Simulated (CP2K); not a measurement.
Runs of CP2K 2026.2 on CdPd. It takes space group P4/mmm (No. 123, tetragonal). Conventional cell: a = 3.028 Å, b = 3.028 Å, c = 3.631 Å, α = 90.00°, β = 90.00°, γ = 90.00°. Cd (site symmetry 4/mmm) has 8 Pd at 2.81 Å and 4 Cd at 3.03 Å as nearest neighbours. Around Pd (site symmetry 4/mmm) lie 8 Cd at 2.81 Å and 4 Pd at 3.03 Å. 

| potentials or basis | gap on the mesh (eV) | pressure (GPa) |
| --- | --- | --- |
| POTENTIAL_UZH Cd GTH-PBE-q12, Pd GTH-PBE-q18; TZV2P-MOLOPT-PBE-GTH basis | none | 7.8 |
| GTH_POTENTIALS Cd GTH-PBE-q12, Pd GTH-PBE-q18; TZVP-MOLOPT-SR-GTH basis | none | 7.3 |
| POTENTIAL_UZH Cd GTH-PBE-q12, Pd GTH-PBE-q18; ccGRB-D basis | none | (a) |
| GTH_POTENTIALS Cd GTH-PBE-q12, Pd GTH-PBE-q18; DZVP-MOLOPT-SR-GTH basis | none | 8.5 |
| POTENTIAL_UZH Cd GTH-PBE-q12, Pd GTH-PBE-q18; TZVP-MOLOPT-PBE-GTH basis | none | 7.8 |

Alike in all rows: task single point; level PBE; no spin polarisation; cell as given; k mesh 9 × 9 × 7; smearing fermi-dirac 0.05 eV.

Fill in the values left out.

(a) 10.7.

Caveats: the basis of atomic orbitals isn't converged, which shifts pressures, moduli and gaps.

A k mesh can miss the band edges, and the runs leave out spin-orbit coupling on Cd, Pd.

A gap of «none» marks a metal or a gap under the smearing width.

Cost: 5 timed runs behind this (PBE single point; inputs of 2 atoms) took 29 s to 1.8 min of wall time each (median 50 s), on one thread of Arm Neoverse V2. Launch command: `OMP_NUM_THREADS=1 cp2k.psmp -i cdpd_scf.inp -o cdpd_scf.out`. The hosts were shared with other jobs, which can slow a run.
